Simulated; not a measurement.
# BaSr3Ti4O12: further runs on the relaxed cell

Aim: for BaSr3Ti4O12, get the carriers' masses, compare with the cell as listed and compute the optical spectrum.

Computed with an electronic-structure code (DFT r2SCAN, scalar-relativistic, plane waves, PAW, unless a step's input says otherwise).

## 1. Starting point

Symmetry: P4/mmm, No. 123, tetragonal system. The conventional cell has a = 3.929 Å, b = 3.929 Å, c = 15.716 Å, α = 90.00°, β = 90.00°, γ = 90.00°. Ba (site symmetry 4/mmm) has 12 O at 2.78 to 2.84 Å in its first shell of neighbours. Sr (site symmetry 4mm) is surrounded by 12 O at 2.74 to 2.78 Å. Around Sr (site symmetry 4/mmm) lie 12 O at 2.76 to 2.78 Å. Ti (site symmetry 4mm) is surrounded by 6 O at 1.94 to 2.02 Å. Ti (site symmetry 4mm) has 6 O at 1.95 to 1.96 Å in its first shell of neighbours. Around O (site symmetry 2mm) lie 2 Ti at 1.96 Å and 2 Sr at 2.74 Å and 2 Ba at 2.84 Å. O (site symmetry 2mm) is surrounded by 2 Ti at 1.96 Å and 4 Sr at 2.76 to 2.77 Å. Around O (site symmetry 4/mmm) lie 2 Ti at 2.02 Å and 4 Ba at 2.78 Å. Only part of the 10 independent sites is listed.

Structure file:

```xyz
20
Lattice="3.9290 0.0000 0.0000 0.0000 3.9290 0.0000 0.0000 0.0000 15.7163" Properties=species:S:1:pos:R:3 pbc="T T T"
Ba    0.0000    0.0000    0.0000
Sr    0.0000    0.0000    3.9664
Sr    0.0000    0.0000    7.8581
Sr    0.0000    0.0000   11.7498
Ti    1.9645    1.9645    2.0241
Ti    1.9645    1.9645    5.9120
Ti    1.9645    1.9645    9.8043
Ti    1.9645    1.9645   13.6922
O     0.0000    1.9645    2.0495
O     0.0000    1.9645    5.9125
O     0.0000    1.9645    9.8038
O     0.0000    1.9645   13.6668
O     1.9645    1.9645    0.0000
O     1.9645    1.9645    3.9640
O     1.9645    1.9645    7.8581
O     1.9645    1.9645   11.7522
O     1.9645    0.0000    2.0495
O     1.9645    0.0000    5.9125
O     1.9645    0.0000    9.8038
O     1.9645    0.0000   13.6668
```

It goes back to an entry of the Materials Project, which need not be the stable form.

It is the result of an earlier relaxation at this level (volume 12.13 Å³/atom; gap on the mesh: 2.23 eV).

## 2. Seeking the band edges over the whole zone

input.yaml reads:

```yaml
crystal:
  lattice:
    - [3.929031518, 0.0, 0.0]
    - [0.0, 3.929031518, 0.0]
    - [0.0, 0.0, 15.716278954]
  atoms:
    - { symbol: Ba, position: [0.0, 0.0, 0.0] }
    - { symbol: Sr, position: [0.0, 0.0, 0.2523776139] }
    - { symbol: Sr, position: [0.0, 0.0, 0.5] }
    - { symbol: Sr, position: [0.0, 0.0, 0.7476223861] }
    - { symbol: Ti, position: [0.5, 0.5, 0.1287891565] }
    - { symbol: Ti, position: [0.5, 0.5, 0.3761714102] }
    - { symbol: Ti, position: [0.5, 0.5, 0.6238285898] }
    - { symbol: Ti, position: [0.5, 0.5, 0.8712108435] }
    - { symbol: O, position: [0.0, 0.5, 0.1304055906] }
    - { symbol: O, position: [0.0, 0.5, 0.3762031835] }
    - { symbol: O, position: [0.0, 0.5, 0.6237968165] }
    - { symbol: O, position: [0.0, 0.5, 0.8695944094] }
    - { symbol: O, position: [0.5, 0.5, 0.0] }
    - { symbol: O, position: [0.5, 0.5, 0.2522251194] }
    - { symbol: O, position: [0.5, 0.5, 0.5] }
    - { symbol: O, position: [0.5, 0.5, 0.7477748806] }
    - { symbol: O, position: [0.5, 0.0, 0.1304055906] }
    - { symbol: O, position: [0.5, 0.0, 0.3762031835] }
    - { symbol: O, position: [0.5, 0.0, 0.6237968165] }
    - { symbol: O, position: [0.5, 0.0, 0.8695944094] }
basis:
  ecutwfc: 500
kpoints:
  mp_grid: { grid: [8, 8, 2] }
  band_path: { path: [VBM, CBM], npoints: 2 }
hamiltonian:
  xc: r2scan
scf:
  occupations: { method: gaussian, width: 0.02 }
output:
  forces: false
  stress: false
  eigenvalues: true
checkpoint:
  read: start.run
  write: ck
  compress: false
  write_wavefunctions: false
  write_every: 100000
```

Launch:

```console
> dft run input.yaml --threads 4 --pin off --max-ram 10240MiB --backend cpu --events-out ev --progress --plain --runs-dir out
```

What it wrote, cut to the lines that bear on the results:

```text
[...]
SCF converged after 3 iterations
Free energy (F): -33507.940986 eV
[...]
E sigma→0 (E₀):  -33507.940986 eV
Fermi energy:    10.878782 eV
[...]
--- Band table (eV; the first three rows and the last of 30) ---
[...]
```

It took 2.1 min on 4 threads of Intel Xeon at 2.50GHz (Skylake/Cascade Lake), shared host; peak memory 1.8 GiB.

start.run is the saved state of the run that this one goes on from.

## 3. Eigenvalues a small step from each edge

input.yaml: that of step 2 with these lines changed.

```diff
@@ -30,3 +30,2 @@
   mp_grid: { grid: [8, 8, 2] }
-  band_path: { path: [VBM, CBM], npoints: 2 }
 hamiltonian:
@@ -39,2 +38,35 @@
   eigenvalues: true
+  eigenstates:
+    kpoints:
+      - [0.5, 0.5, 0.0]
+      - [0.512506496, 0.5, 0.0]
+      - [0.487493504, 0.5, 0.0]
+      - [0.5, 0.512506496, 0.0]
+      - [0.5, 0.487493504, 0.0]
+      - [0.5, 0.5, 0.05002647]
+      - [0.5, 0.5, -0.05002647]
+      - [0.508843428, 0.508843428, 0.0]
+      - [0.491156572, 0.491156572, 0.0]
+      - [0.508843428, 0.5, 0.035374056]
+      - [0.491156572, 0.5, -0.035374056]
+      - [0.5, 0.508843428, 0.035374056]
+      - [0.5, 0.491156572, -0.035374056]
+      - [0.507220629, 0.507220629, 0.028882796]
+      - [0.492779371, 0.492779371, -0.028882796]
+      - [0.0, 0.0, 0.0]
+      - [0.012506496, 0.0, 0.0]
+      - [-0.012506496, 0.0, 0.0]
+      - [0.0, 0.012506496, 0.0]
+      - [0.0, -0.012506496, 0.0]
+      - [0.0, 0.0, 0.05002647]
+      - [0.0, 0.0, -0.05002647]
+      - [0.008843428, 0.008843428, 0.0]
+      - [-0.008843428, -0.008843428, 0.0]
+      - [0.008843428, 0.0, 0.035374056]
+      - [-0.008843428, 0.0, -0.035374056]
+      - [0.0, 0.008843428, 0.035374056]
+      - [0.0, -0.008843428, -0.035374056]
+      - [0.007220629, 0.007220629, 0.028882796]
+      - [-0.007220629, -0.007220629, -0.028882796]
+    e_range: [-3.725284, 3.725284]
 checkpoint:
```

Launch:

```console
> dft run input.yaml --threads 4 --pin off --max-ram 10240MiB --backend cpu --events-out ev --progress --plain --runs-dir out
```

What it wrote, cut to the lines that bear on the results:

```text
[...]
NSCF: frozen V_eff on 30 k-points
SCF converged after 3 iterations
Free energy (F): -33507.940986 eV
[...]
E sigma→0 (E₀):  -33507.940986 eV
Fermi energy:    10.878782 eV
[...]
--- Band table (eV; the first three rows and the last of 30) ---
[...]
```

It took 62 s on 4 threads of Intel Xeon at 2.50GHz (Skylake/Cascade Lake), shared host; peak memory 1.8 GiB.

The search puts the valence top at k = (0.500, 0.500, 0.000) and the conduction bottom at (0.000, 0.000, 0.000), 2.23 eV apart.

Curvature masses (electron masses; step 0.02 1/Å; n/a where the band is flat or the point is no extremum):

```
 carrier  band     x     y      z  [110]  [101]  [011]  [111]
    hole    80  0.82  0.82  24.82   0.82   1.63   1.63   1.24
    hole    79   n/a   n/a   0.82   3.79   1.64   1.64   1.69
    hole    78  0.79  0.79   0.82   1.02   0.81   0.81   0.95
electron    81  0.42  0.42   8.62   0.42   0.81   0.81   0.62
electron    82  7.67  7.67   0.42   0.94   0.79   0.79   0.66
electron    83  0.42  0.42   0.42   0.69   0.42   0.42   0.57
```

Spin-orbit coupling is left out. With atoms this heavy it can split or remix the bands at the edges, so these masses can change.

## 4. The cell as listed, for comparison

input.yaml reads:

```yaml
crystal:
  lattice:
    - [3.968352, 0.0, 0.0]
    - [0.0, 3.968352, 0.0]
    - [0.0, 0.0, 15.876415]
  atoms:
    - { symbol: Ba, position: [0.0, 0.0, 0.0] }
    - { symbol: Sr, position: [0.0, 0.0, 0.25092] }
    - { symbol: Sr, position: [0.0, 0.0, 0.5] }
    - { symbol: Sr, position: [0.0, 0.0, 0.74908] }
    - { symbol: Ti, position: [0.5, 0.5, 0.128175] }
    - { symbol: Ti, position: [0.5, 0.5, 0.375439] }
    - { symbol: Ti, position: [0.5, 0.5, 0.624561] }
    - { symbol: Ti, position: [0.5, 0.5, 0.871825] }
    - { symbol: O, position: [0.0, 0.5, 0.129738] }
    - { symbol: O, position: [0.0, 0.5, 0.375192] }
    - { symbol: O, position: [0.0, 0.5, 0.624808] }
    - { symbol: O, position: [0.0, 0.5, 0.870262] }
    - { symbol: O, position: [0.5, 0.5, 0.0] }
    - { symbol: O, position: [0.5, 0.5, 0.251433] }
    - { symbol: O, position: [0.5, 0.5, 0.5] }
    - { symbol: O, position: [0.5, 0.5, 0.748567] }
    - { symbol: O, position: [0.5, 0.0, 0.129738] }
    - { symbol: O, position: [0.5, 0.0, 0.375192] }
    - { symbol: O, position: [0.5, 0.0, 0.624808] }
    - { symbol: O, position: [0.5, 0.0, 0.870262] }
basis:
  ecutwfc: 500
kpoints:
  mp_grid: { grid: [8, 8, 2] }
hamiltonian:
  xc: r2scan
scf:
  occupations: { method: gaussian, width: 0.02 }
output:
  forces: true
  stress: true
  eigenvalues: true
  populations: true
```

Launch:

```console
> dft run input.yaml --threads 4 --pin off --max-ram 10240MiB --backend cpu --events-out ev --progress --plain --runs-dir out
```

What it wrote, cut to the lines that bear on the results:

```text
Warning: RAYON_NUM_THREADS=4 ignored (pool sized by the plan → 4); use --threads N
[...]
Pseudopotentials: kind: paw
Pseudopotential: Ba, paw, valence charge 10, recommended cutoff 500 eV (meta_gga), Ba.paw
Pseudopotential: Sr, paw, valence charge 10, recommended cutoff 500 eV (meta_gga), Sr.paw
Pseudopotential: Ti, paw, valence charge 12, recommended cutoff 500 eV (meta_gga), Ti.paw
[...]
     0     Ba      8.2183
     1     Sr      8.2582
     2     Sr      8.2600
     3     Sr      8.2582
     4     Ti     10.6875
     5     Ti     10.6872
     6     Ti     10.6872
     7     Ti     10.6875
     8      O      6.9168
     9      O      6.9194
    10      O      6.9194
    11      O      6.9168
    12      O      6.9649
    13      O      6.8944
    14      O      6.9149
    15      O      6.8944
    16      O      6.9168
    17      O      6.9194
    18      O      6.9194
    19      O      6.9168
  spilling = 0.007764 (of n_electrons = 160.000000)
```

Wall time 58 s (4 threads of Intel Xeon at 2.50GHz (Skylake/Cascade Lake), shared host); peak memory 1.8 GiB.

By site:

```
atom  Löwdin electrons
 Ba1              8.22
 Sr2              8.26
 Sr3              8.26
 Sr4              8.26
 Ti5             10.69
 Ti6             10.69
 Ti7             10.69
 Ti8             10.69
  O9              6.92
 O10              6.92
 O11              6.92
 O12              6.92
 O13              6.96
 O14              6.89
 O15              6.92
 O16              6.89
 O17              6.92
 O18              6.92
 O19              6.92
 O20              6.92
```

The Löwdin counts miss 1.24 of the 160 electrons, which the atomic orbitals do not span, so they are no charges.

(Part 1 of 3 ends here.)
